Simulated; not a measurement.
# BiBr3: where the electrons are

For BiBr3 at its listed geometry, this session asks how the density differs from that of free atoms, which states sit where, how the functional moves the density, how compression changes the bonding charge and where a hole goes.

Method: DFT PBE, scalar-relativistic, plane waves, PAW.

**1. The starting structure**

It takes space group C2/m (No. 12, monoclinic). The conventional cell has a = 7.249 Å, b = 12.528 Å, c = 6.849 Å, α = 90.00°, β = 110.68°, γ = 90.00°. Bi (site symmetry 2) has 6 Br at 2.79 to 2.84 Å as nearest neighbours. Br (site symmetry m) has 2 Bi at 2.79 Å as nearest neighbours. Around Br (site symmetry 1) lie 2 Bi at 2.80 to 2.84 Å.

As a file:

```
CELL_PARAMETERS angstrom
3.62450 -6.26400 0.00000
3.62450 6.26400 0.00000
-2.41871 0.00000 6.40770
ATOMIC_POSITIONS crystal
Bi 0.82500 0.17500 0.00000
Bi 0.17500 0.82500 0.00000
Br 0.22400 0.22400 0.20200
Br 0.77600 0.77600 0.79800
Br 0.60000 0.96200 0.26400
Br 0.03800 0.40000 0.73600
Br 0.40000 0.03800 0.73600
Br 0.96200 0.60000 0.26400
```

The structure comes from the Crystallography Open Database.

**2. Ground state at the listed geometry**

input.yaml

```yaml
crystal:
  lattice:
    - [3.6245, -6.264, 0.0]
    - [3.6245, 6.264, 0.0]
    - [-2.4187126429, 0.0, 6.4077008475]
  atoms:
    - { symbol: Bi, position: [0.825, 0.175, 0.0] }
    - { symbol: Bi, position: [0.175, 0.825, 0.0] }
    - { symbol: Br, position: [0.224, 0.224, 0.202] }
    - { symbol: Br, position: [0.776, 0.776, 0.798] }
    - { symbol: Br, position: [0.6, 0.962, 0.264] }
    - { symbol: Br, position: [0.038, 0.4, 0.736] }
    - { symbol: Br, position: [0.4, 0.038, 0.736] }
    - { symbol: Br, position: [0.962, 0.6, 0.264] }
basis:
  ecutwfc: 420
  fft_grid_basis: typed
kpoints:
  mp_grid: { grid: [4, 4, 4] }
hamiltonian:
  xc: pbe
  pseudopotentials: { kind: paw }
scf:
  occupations: { method: gaussian, width: 0.05 }
output:
  forces: true
  stress: true
  eigenvalues: true
  bader: true
  write_density: true
  volumetric_format: npy
  elf: true
```

The run is started by

```sh
$ dft run input.yaml --threads 2 --pin off --max-ram 4096MiB --backend cpu --events-out ev --progress --plain --runs-dir out
```

The log of the run, shortened:

```text
Warning: RAYON_NUM_THREADS=2 ignored (pool sized by the plan → 2); use --threads N
[...]
Pseudopotentials: kind: paw
Pseudopotential: Bi, paw, valence charge 15, recommended cutoff 420 eV (normal), Bi.paw
Pseudopotential: Br, paw, valence charge 7, recommended cutoff 420 eV (normal), Br.paw
Functional definition: PBE
[...]
Crystal: 8 atoms, lattice volume = 290.959 Å³
Basis set: ecut = 420 eV, 5671 PW (Γ), exchange–correlation on 100×100×96 points (8 copies of the dense FFT grid, shifted against one another)
Bands: 44, of which v1, the nominal top of the filled ones, is band 36 counted from 1 (35 counted from 0)
Symmetry: 4 space group operations
Space group: C2/m (ITA 12), of the structure as read, at distance tolerance 6.6e-5 Å
[...]
  atom   6  Br     0.32937087    -0.24614780    -0.53849619
  atom   7  Br     0.32937087     0.24614780    -0.53849619
  atom   8  Br    -0.32937087     0.24614780     0.53849619
[...]
--- Stress (GPa, compression-positive) ---
        4.778956      -0.000000       0.134876
       -0.000000       3.446886      -0.000000
        0.134877      -0.000000       4.857513
  P = ⅓ Tr σ = 4.3611 GPa (43.611 kbar)
--- Band table (eV; the first three rows and the last of 24) ---
[...]
--- Bader charges: 8 sites ---
  site symbol  charge [e]  shift [e]
     0     Bi      1.4455     0.0001
     1     Bi      1.4455     0.0001
     2     Br     -0.4807     0.0000
     3     Br     -0.4807     0.0000
     4     Br     -0.4824     0.0000
     5     Br     -0.4824     0.0000
     6     Br     -0.4824     0.0000
     7     Br     -0.4824     0.0000
  estimated error of the sums over rays = 4.9e-4 e
```

Wall time 61 s (2 threads of Intel Xeon at 2.70GHz, shared host); peak memory 0.65 GiB.

**3. The fields of the base run**

Axes a, b and c in the maps are those of this run's conventional cell (a, b, c = 7.249, 12.528, 6.849 Å).

Density in a lattice plane of the grid's cell (edges 7.25 and 6.85 Å, at 0.175 of the third edge), which holds Bi and Br.

Ten even steps from '0' (0.00 e/Å³) to '9' (8.11 e/Å³):
```
752000000000000000000147
210000000000000000000023
000011111000000000000000
000110011000000000000000
000100011000000000000000
000111110000000000000000
000011000000000000000000
000000000000000000000000
000000000000000000000000
000000000000000000000000
000000000000000000011000
000000000000000001111100
000000000000000011000100
000000000000000011001100
000000000000000011111000
232000000000000000000001
774100000000000000000025
984100000000000000000148
```
Columns run along the first of these edges and rows up along the second, over one cell in 24 and 18 even steps from the bottom left corner. Atoms in the plane (fractional): Bi at (0.00, 0.00), Br at (0.78, 0.26), Br at (0.22, 0.74).

ELF in the same plane.

Ten even steps from ' ' (0.00) to '@' (0.89):
```
..--==--::==**##**++--..              ::--++--..
====----**%%@@@@@@%%++::              ::--==++==
----==##@@%%##%%@@@@##--              ..::--====
::==%%@@++..  ++@@@@##--          ..........::::
--##@@%%..    **@@%%**..      ........        ..
++%%@@@@++==##@@@@##--        ......          ..
==##@@@@@@@@@@@@##--                          ..
..==##@@@@%%##++::                              
    ::==++==..                      ..==++==::  
..                              ::++##%%@@@@##==
==..                          --##@@@@@@@@@@@@##
++..          ......        --##@@@@##==++@@@@%%
--..        ........      ..**%%@@**    ..%%@@##
::::::..........          --##@@@@++  ..++@@%%==
--====--::..              --##@@@@%%##%%@@##==--
====++==--::              ::++%%@@@@@@%%**----==
....--++--::              ..--++**##**==::--==--
==..--++--....::::....      ....::::....--++--..
```
Columns run along the first of these edges and rows up along the second, over one cell in 24 and 18 even steps from the bottom left corner. Atoms in the plane (fractional): Bi at (0.00, 0.00), Br at (0.78, 0.26), Br at (0.22, 0.74).

Both are smooth fields of the valence electrons: close to the nuclei they are not physical.

The highest ELF values outside the cores: 0.91 beside Br, off the lines to its neighbours, 0.9 Å from Br; 0.91 in the shell around Br, 0.9 Å from Br.

The reference for the deformation density is the superposition of neutral spherical atoms (taken from a run stopped after its first cycle, not shown).

Deformation density: the crystal less neutral atoms. These are valence pseudo-densities (PAW): inside the atomic spheres they are not the true ones.

Deformation density in a lattice plane of the grid's cell (edges 7.24 and 7.24 Å, at 0.000 of the third edge), which holds Bi.

Ten even steps from ' ' (-51.49 × 10⁻³ e/Å³) to '@' (24.93 × 10⁻³ e/Å³):
```
**==::  ..==++--....--++**++==--::::--++**######
++::  --%%@@@@**::..--++****++====++**##%%%%####
--  ==@@**++%%**..::==**************##%%%%%%%%**
..::%%##==++@@--..--++************##%%%%%%%%##==
  ==@@%%@@@@--  ::==++**********######%%####++::
  ::++**==::  ::==++************########****==..
..  ......::--==++************************++==::
--::::--====++****************************++++==
++==++++**************************************++
++++******************************************++
++++**************************************++++==
--==++++****************************++====--::::
..::==++************************++==--::......  
  ..==****########************++==::  ::==**++::
  ::++####%%######**********++==::  --@@@@%%@@==
..==##%%%%%%%%##************++--..--@@++==##%%::
--**%%%%%%%%##**************==::..**%%++**@@==  
++####%%%%##**++====++****++--..::**@@@@%%--  ::
**######**++--::::--==++**++--....--++==..  ::==
****++==::        ::--++++++--::        ::==++**
```
Columns run along the first of these edges and rows up along the second, over one cell in 24 and 20 even steps from the bottom left corner. Atoms in the plane (fractional): Bi at (0.82, 0.17), Bi at (0.17, 0.82).

> Describe the bonding charge.

Bi–Br (2.79 Å): Δρ is +0.04 e/Å³ at the midpoint.
Bi–Br (2.84 Å): Δρ is +0.03 e/Å³ at the midpoint.
Outside the cores the largest gain is 0.07 e/Å³, 1.0 Å from a Br nucleus, and the largest loss 0.06 e/Å³, 1.1 Å from a Bi nucleus.
In all about 0.18 e an atom is rearranged against the free atoms.
Bader charges: Bi +1.45 and Br −0.48 e.

> Does the calculation give a gap?

It is gapped, with a Kohn–Sham gap of 2.6 eV on the k-point mesh.

**4. Densities by energy window**

The windows are set from the levels of the base run, in eV from its Fermi level.

Changes to input.yaml since step 2:

```diff
@@ -24,9 +24,28 @@
   occupations: { method: gaussian, width: 0.05 }
+  n_extra_bands: 8
 output:
   forces: true
-  stress: true
+  stress: false
   eigenvalues: true
-  bader: true
-  write_density: true
+  bader: false
+  write_density: false
   volumetric_format: npy
-  elf: true
+  band_densities:
+    - { e_range: [-1.91, -1.3] }
+    - { e_range: [1.3, 1.91] }
+    - { e_range: [-5.44, -4.05] }
+    - { e_range: [-4.05, -2.68] }
+    - { e_range: [1.28, 3.81] }
+    - { e_range: [-5.45, -1.28] }
+    - { e_range: [-11.63, -10.17] }
+  dos:
+    e_range: [-30, 8]
+    de: 0.02
+    method: { smearing: { sigma: 0.03, scheme: gaussian } }
+    projected: { site_lists: { Bi: [Bi], Br: [Br] } }
+checkpoint:
+  read: start.run
+  write: ck
+  compress: false
+  write_wavefunctions: false
+  write_every: 100000
```

The run is started by

```sh
$ dft run input.yaml --threads 2 --pin off --max-ram 4096MiB --backend cpu --events-out ev --progress --plain --runs-dir out
```

The log of the run, shortened:

```text
Warning: RAYON_NUM_THREADS=2 ignored (pool sized by the plan → 2); use --threads N
scf.n_extra_bands = 8 over 36 filled bands (N_el = 72.0): the run solves 44 bands
[...]
[... 4 set-up lines as earlier in the session ...]
[...]
Crystal: 8 atoms, lattice volume = 290.959 Å³
[...]
  e_range: [1.3, 1.91]                          1.968750             1.4e-4           0
  e_range: [-5.44, -4.05]                       9.937500             2.4e-6           0
  e_range: [-4.05, -2.68]                       8.906250             1.1e-6           0
  e_range: [1.28, 3.81]                        12.000000             2.8e-6           0
  e_range: [-5.45, -1.28]                      36.000000             2.4e-6           0
  e_range: [-11.63, -10.17]                     4.000000             1.6e-6           0
```

It took 20 s on 2 threads of Intel Xeon at 2.70GHz, shared host; peak memory 0.68 GiB.

```csv
window (eV from the valence-band maximum),what it holds,electrons a cell,main Löwdin character
−10.3 to −8.9 eV,a separate group of bands,4.00,"Bi 6s (70 %), Br 4s (15 %) and Br 4p (15 %)"
−4.1 to 0.0 eV,the whole upper valence band,36.00,Br 4p (90 %) and Bi 6p (10 %)
−4.1 to −2.7 eV,the lower third of the upper valence band,9.94,Br 4p (70 %) and Bi 6p (30 %)
−2.7 to −1.4 eV,the middle third of the upper valence band,8.91,Br 4p (95 %)
−0.6 to 0.0 eV,the top of the valence band,4.12,Br 4p (90 %) and Bi 6s (10 %)
+2.6 to +5.1 eV,a separate group of bands,12.00,Bi 6p (65 %) and Br 4p (30 %)
+2.6 to +3.2 eV,the bottom of the conduction band,1.97,Bi 6p (70 %) and Br 4p (25 %)
```

Density of the top of the valence band, scaled to one electron a cell, in a lattice plane of the grid's cell (edges 7.24 and 7.24 Å, at 0.000 of the third edge), which holds Bi.

Ten even steps from '0' (-5.51 × 10⁻³ per Å³) to '9' (11.92 × 10⁻³ per Å³):
```
433479996433443333333445
336875797434443333344554
358510596334443333445543
487203984333333333444433
598569953333333333344333
589997433333333333333333
455543333333333333333333
333333333333333333333333
333333333333333333333444
444443333333333333334444
344433333333333333333333
333333333333333333333333
433333333333333333334555
533333333333333333479998
533344333333333335996589
433444433333333348930278
334554433334443369501585
345544333334443479757863
454433333334433469997433
443334554333433345543334
```
Columns run along the first of these edges and rows up along the second, over one cell in 24 and 20 even steps from the bottom left corner. Atoms in the plane (fractional): Bi at (0.82, 0.17), Bi at (0.17, 0.82).

Löwdin projections on the PAW files' atomic orbitals give Br 4p (90 %) and Bi 6s (10 %). In space (atomic cells sized by Bader volumes) the density divides as Br about 90 % and Bi about 10 %. It nearly vanishes midway along Bi–Br contacts. 

**5. The same cell with LDA**

Changes to input.yaml since step 2:

```diff
@@ -20,3 +20,3 @@
 hamiltonian:
-  xc: pbe
+  xc: lda
   pseudopotentials: { kind: paw }
@@ -31,2 +31 @@
   volumetric_format: npy
-  elf: true
```

The run is started by

```sh
$ dft run input.yaml --threads 2 --pin off --max-ram 4096MiB --backend cpu --events-out ev --progress --plain --runs-dir out
```

The log of the run:

```text
Warning: RAYON_NUM_THREADS=2 ignored (pool sized by the plan → 2); use --threads N
Engine: dft, x86_64-unknown-linux-gnu
[... 3 set-up lines as earlier in the session ...]
Functional definition: SPW92
  exchange = slater_x
  correlation = pw_c
Crystal: 8 atoms, lattice volume = 290.959 Å³
Basis set: ecut = 420 eV, 5671 PW (Γ)
Bands: 44, of which v1, the nominal top of the filled ones, is band 36 counted from 1 (35 counted from 0)
[... 2 set-up lines as earlier in the session ...]
k-points: 24 of 64
Non-local potential: Bi, projectors of the file, l = 0: 2, l = 1: 2, l = 2: 2, l = 3: 2
Non-local potential: Br, projectors of the file, l = 0: 2, l = 1: 2, l = 2: 2
PAW form: soft (Blöchl's): semilocal exchange-correlation on the pseudo side does not see the compensation charge
PAW frozen core: Bi, regenerated for the run's functional, and the local potential with it (the file was generated under x = pbe(κ = 0.804, μ = 0.2195149727645171), c = pbe(β = 0.06672455060314922))
PAW frozen core: Br, regenerated for the run's functional, and the local potential with it (the file was generated under x = pbe(κ = 0.804, μ = 0.2195149727645171), c = pbe(β = 0.06672455060314922))
PAW one-centre angular grid: Bi, 590 points (default); XC on 64 Gauss nodes
PAW one-centre angular grid: Br, 110 points (default); XC on 64 Gauss nodes
Initial density: superposition of atomic densities (neutral atoms: chi_scale 0, normalization atom), corrected by the library's trained network
Initial wavefunctions: pseudopotential atomic-orbital guess
Functional: x = slater, c = lda
SCF iter   1: F=—  HF=-40339.946625 eV  |F-HF|=—  |Δ(HF+E_count)|=         —  Δρ=4.01e-3  dr2=3.81e-2  ethr=1.77e-3  ⟨swp⟩=11.5  Hψ=5494  notcnv=0
preconditioner: auto → Resta (q_TF=auto, 2.162 Å⁻¹)  ε∞=3.6  [insulator: Δε(μ)=2.450 eV  Ē_g=9.747 eV  σ=0.050 eV  W_gap=1.00  n_scr=48 (ndim 8)  ℏωp=15.7 eV  f_vac=0.136  D(μ)=0.00/eV (n_scr^D=0)  ε∞_Penn≈3.6]
SCF iter   2: F=—  HF=-40339.946988 eV  |F-HF|=—  |Δ(HF+E_count)|=   3.62e-4  Δρ=2.16e-3  dr2=1.24e-2  ethr=5.29e-5  ⟨swp⟩=2.1  Hψ=1813  notcnv=0  defer=13
SCF iter   3: F=—  HF=-40339.944514 eV  |F-HF|=—  |Δ(HF+E_count)|=   2.47e-3  Δρ=4.35e-4  dr2=1.55e-3  ethr=1.72e-5  ⟨swp⟩=2.0  Hψ=1375  notcnv=0  defer=4
automatic band count: iteration 3 solves 43 bands in place of 44: the levels show a gap, and the empty bands left out lie too high to hold charge; the band table lists the bands solved (type scf.n_extra_bands for more)
SCF iter   4: F=—  HF=-40339.944136 eV  |F-HF|=—  |Δ(HF+E_count)|=   3.79e-4  Δρ=1.62e-4  dr2=1.55e-4  ethr=2.15e-6  ⟨swp⟩=2.0  Hψ=1426  notcnv=0  defer=4
SCF iter   5: F=—  HF=-40339.944125 eV  |F-HF|=—  |Δ(HF+E_count)|=   1.11e-5  Δρ=3.68e-5  dr2=9.18e-6  ethr=2.16e-7  ⟨swp⟩=2.0  Hψ=1440  notcnv=0  defer=4
SCF iter   6: F=—  HF=-40339.944044 eV  |F-HF|=—  |Δ(HF+E_count)|=   8.09e-5  Δρ=1.22e-5  dr2=7.52e-7  ethr=1.28e-8  ⟨swp⟩=2.0  Hψ=1439  notcnv=0  defer=4
SCF iter   7: F=—  HF=-40339.944044 eV  |F-HF|=—  |Δ(HF+E_count)|=   6.07e-8  Δρ=4.94e-6  dr2=1.35e-7  ethr=1.39e-10  ⟨swp⟩=11.7  Hψ=5100  notcnv=0
SCF iter   8: F=-40339.944044 eV  HF=-40339.944044 eV  |F-HF|=1.09e-9  |Δ(HF+E_count)|=   8.98e-9  Δρ=6.63e-7  dr2=2.06e-9  ethr=1.39e-10  ⟨swp⟩=5.0  Hψ=3642  notcnv=0
SCF 1 converged in 8 iterations: F = -40339.944044 eV  dr2 = 2.06e-9
SCF converged after 8 iterations
Free energy (F): -40339.944044 eV
Harris-Foulkes:  -40339.944044 eV  (|F-HF|=1.09e-9)
Internal energy: -40339.944044 eV  (E = F + TS)
E sigma→0 (E₀):  -40339.944044 eV
Fermi energy:    3.552131 eV
--- Per-component energies (eV) ---
  E_band       = -545.211506
  E_kinetic    = 1408.195517
  E_local      = -6210.272467  (includes V_loc(G=0)·N_el)
  E_nonlocal   = 1565.170868
  E_hartree    = 2130.872951
  E_xc         = -1869.486137
  E_vxc        = -919.501777  (∫ρ·V_xc dr)
  E_paw        = -33669.121462  (= ΣΔE_a)
  E_vpaw       = -650.548594  (= ΣTr[D̂ρ^β])
  E_aug_tail   = -0.000999  (compensation charges beyond the density's cutoff)
  E_ewald      = -3696.531613
  E_core_change = 1.229298  (= ΣΔE_core)
  E_smearing   = -0.000000  (= −TS)
  E_closure    = -0.000000  (closes the sum)
  Σ components = -40339.944044   (vs F -40339.944044, Δ=0.00e0)
--- Forces (eV/Å), atoms counted from 1 ---
  atom   1  Bi     0.00000000    -0.00392687    -0.00000000
  atom   2  Bi     0.00000000     0.00392687     0.00000000
  atom   3  Br     0.47301249    -0.00000000     0.73805595
  atom   4  Br    -0.47301249     0.00000000    -0.73805595
  atom   5  Br    -0.20744429    -0.06051965     0.29472219
  atom   6  Br     0.20744429    -0.06051965    -0.29472219
  atom   7  Br     0.20744429     0.06051965    -0.29472219
  atom   8  Br    -0.20744429     0.06051965     0.29472219
  max |Σ_I F_I| component: 0.00e0 eV/Å
--- Stress (GPa, compression-positive) ---
        1.638794      -0.000000       0.121828
       -0.000000       0.431960      -0.000000
        0.121828      -0.000000       1.787502
  P = ⅓ Tr σ = 1.2861 GPa (12.861 kbar)
--- Band table (eV; the first three rows and the last of 24) ---
  k-point 0: bands = ["-19.8908", "-19.8866", "-19.8781", "-19.8757", "-19.8425", "-19.8369", "-19.8345", "-19.8309", "-19.8268", "-19.8252", "-12.4032", "-11.3827", "-11.3293", "-11.3130", "-11.1612", "-11.1206", "-8.0819", "-6.7872", "-1.6367", "-1.4162", "-1.3735", "-1.0509", "-0.5443", "0.1600", "0.2813", "0.8149", "0.8484", "0.9945", "1.2640", "1.3813", "1.4339", "1.4718", "1.4810", "1.6808", "1.8291", "2.0915", "4.9667", "5.7690", "6.0670", "6.3121", "6.4689", "7.3179", "8.0950"]
  k-point 1: bands = ["-19.8907", "-19.8867", "-19.8781", "-19.8757", "-19.8425", "-19.8369", "-19.8345", "-19.8309", "-19.8268", "-19.8252", "-12.3587", "-11.4289", "-11.3499", "-11.3313", "-11.1390", "-11.1283", "-8.0855", "-6.7384", "-1.6037", "-1.4783", "-1.3157", "-0.9333", "-0.6343", "0.0648", "0.5083", "0.7623", "0.9703", "0.9789", "1.1799", "1.2258", "1.3395", "1.3507", "1.4051", "1.6342", "2.0537", "2.1102", "4.8764", "5.8890", "5.9102", "6.5081", "6.5302", "7.2272", "8.4934"]
  k-point 2: bands = ["-19.8907", "-19.8867", "-19.8781", "-19.8757", "-19.8425", "-19.8369", "-19.8345", "-19.8309", "-19.8268", "-19.8253", "-12.3072", "-11.4973", "-11.3668", "-11.3351", "-11.1344", "-11.1206", "-8.0890", "-6.6900", "-1.7523", "-1.2819", "-1.2519", "-0.8353", "-0.7152", "0.0769", "0.6428", "0.7163", "0.8162", "0.8526", "1.0997", "1.1336", "1.3067", "1.3247", "1.3513", "1.7495", "2.0877", "2.2328", "4.7955", "5.8057", "6.0571", "6.4935", "6.6364", "7.1701", "8.9743"]
  k-point 23: bands = ["-19.8969", "-19.8917", "-19.8731", "-19.8683", "-19.8430", "-19.8406", "-19.8330", "-19.8309", "-19.8274", "-19.8230", "-11.9391", "-11.8518", "-11.4441", "-11.4259", "-11.1324", "-11.1106", "-7.4460", "-7.2222", "-1.4689", "-1.1685", "-1.0853", "-0.8313", "-0.7583", "-0.0301", "0.5083", "0.5311", "0.5869", "0.7906", "1.0732", "1.2640", "1.3469", "1.4468", "1.4820", "1.5492", "1.8838", "2.1247", "5.2535", "5.6637", "6.3474", "6.3518", "6.4996", "7.0180", "9.3778"]
--- Bader charges: 8 sites ---
  site symbol  charge [e]  shift [e]
     0     Bi      1.3735     0.0000
     1     Bi      1.3735     0.0000
     2     Br     -0.4564     0.0000
     3     Br     -0.4564     0.0000
     4     Br     -0.4586     0.0000
     5     Br     -0.4586     0.0000
     6     Br     -0.4586     0.0000
     7     Br     -0.4586     0.0000
  estimated error of the sums over rays = 4.8e-4 e
```

Run time: 48 s. Hardware: 2 threads of Intel Xeon at 2.70GHz, shared host; peak memory 0.63 GiB.

Density with LDA less that of the base run, valid outside the PAW spheres.

The difference in a lattice plane of the grid's cell (edges 7.24 and 7.24 Å, at 0.000 of the third edge), which holds Bi.

Ten even steps from '0' (-13.08 × 10⁻³ e/Å³) to '9' (6.85 × 10⁻³ e/Å³):
```
678998789876667778776666
689710069876667777665566
797033068776667776655556
882141388776677776655567
972004887777777766666678
997788877777666666666778
889887777766666666677777
777777777666666667777777
776666776666666667776666
666666766666666666766666
766667776666666667766667
777777776666666677777777
877777666666666777778898
987766666666677777888779
987666666777777778840027
876555667777667788314128
765555667776667786033079
666556677776667896001798
666667787776667898789987
666789998776667789998766
```
Columns run along the first of these edges and rows up along the second, over one cell in 24 and 20 even steps from the bottom left corner. Atoms in the plane (fractional): Bi at (0.82, 0.17), Bi at (0.17, 0.82).

> How does the change of level move the electrons?

LDA has more density at the edge of the Bi core regions (up to 0.008 e/Å³) and less 1.0 Å from a Br nucleus (by 0.009 e/Å³). Bader charges are Bi +1.45 and Br −0.48 e with PBE and Bi +1.37 and Br −0.46 e with LDA. The gap on the mesh is 2.63 eV with PBE and 2.49 eV with LDA.

(Continued in part 2 of 2.)
